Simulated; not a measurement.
Program: an electronic-structure code.

input.yaml

```yaml
crystal:
  lattice:
    - [5.71026, 0.0, 0.0]
    - [-2.85513, 4.94523, 0.0]
    - [0.0, 0.0, 16.20453]
  atoms:
    - { symbol: W, position: [0.0, 0.0, 0.0617111] }
    - { symbol: C, position: [0.33174522, 0.16587235, 0.14458755] }
    - { symbol: W, position: [1.6e-07, 7.59e-06, 0.23825474] }
    - { symbol: C, position: [0.33125769, 0.16564264, 0.31856992] }
    - { symbol: W, position: [0.0, 0.5, 0.0617111] }
    - { symbol: C, position: [0.33333321, 0.66666255, 0.14304629] }
    - { symbol: W, position: [0.00654318, 0.50327712, 0.23519703] }
    - { symbol: C, position: [0.33333416, 0.66668431, 0.3094446] }
    - { symbol: W, position: [0.5, 0.0, 0.0617111] }
    - { symbol: C, position: [0.83412716, 0.16587252, 0.14458671] }
    - { symbol: W, position: [0.4967323, -0.00653006, 0.23519689] }
    - { symbol: C, position: [0.83437201, 0.16564241, 0.31856811] }
    - { symbol: W, position: [0.5, 0.5, 0.0617111] }
    - { symbol: C, position: [0.83412763, 0.66825497, 0.14458853] }
    - { symbol: W, position: [0.49672565, 0.50328007, 0.23519722] }
    - { symbol: C, position: [0.83437144, 0.66875602, 0.31857201] }
    - { symbol: W, position: [0.66666654, 0.33333508, 0.3761051] }
basis:
  ecutwfc: 420.0
kpoints:
  mp_grid: { grid: [5, 5, 1] }
hamiltonian:
  xc: pbesol
  pseudopotentials: { kind: paw, paw: { folder: soft_1 } }
scf:
  occupations: { method: fermi_dirac, width: 0.15 }
  lower_state_search: "off"
  max_iter: 57
neb:
  images: 3
  f_tol: 0.05
  max_iterations: 8
  order_check: false
  constraints: [{ sites: [0, 4, 8, 12] }]
  final_atoms:
    - { symbol: W, position: [0.0, 0.0, 0.0617111] }
    - { symbol: C, position: [0.33412716, 0.16587252, 0.14458671] }
    - { symbol: W, position: [-0.0032677, -0.00653006, 0.23519689] }
    - { symbol: C, position: [0.33437201, 0.16564241, 0.31856811] }
    - { symbol: W, position: [0.0, 0.5, 0.0617111] }
    - { symbol: C, position: [0.33412763, 0.66825497, 0.14458853] }
    - { symbol: W, position: [-0.00327435, 0.50328007, 0.23519722] }
    - { symbol: C, position: [0.33437144, 0.66875602, 0.31857201] }
    - { symbol: W, position: [0.5, 0.0, 0.0617111] }
    - { symbol: C, position: [0.83174522, 0.16587235, 0.14458755] }
    - { symbol: W, position: [0.50000016, 7.59e-06, 0.23825474] }
    - { symbol: C, position: [0.83125769, 0.16564264, 0.31856992] }
    - { symbol: W, position: [0.5, 0.5, 0.0617111] }
    - { symbol: C, position: [0.83333321, 0.66666255, 0.14304629] }
    - { symbol: W, position: [0.50654318, 0.50327712, 0.23519703] }
    - { symbol: C, position: [0.83333416, 0.66668431, 0.3094446] }
    - { symbol: W, position: [1.16666654, 0.33333508, 0.3761051] }
  optimiser: bfgs
```

Run as:

```bash
$ dft run input.yaml --threads 4 --pin off --max-ram 10240MiB --backend cpu --events-out ev --progress --plain --runs-dir out
```

What happens when this is run?

The program refused the input.

```
Error: YAML parse error: error: line 59 column 14: unknown variant `bfgs`, expected one of quadratic_models, fire, lbfgs
  --> <input>:59:14
   |
57 |     - { symbol: C, position: [0.83333416, 0.66668431, 0.3094446] }
58 |     - { symbol: W, position: [1.16666654, 0.33333508, 0.3761051] }
59 |   optimiser: bfgs
   |              ^ unknown variant `bfgs`, expected one of quadratic_models, fire, lbfgs
60 | checkpoint: { write: ck, compress: false, write_wavefunctions: false, write_ev…
```

The PBEsol path search behind this (17 atoms in its input) lasted 0.02 s of wall time on 4 threads of Arm Neoverse V2. The host was shared, and the program was a development build.
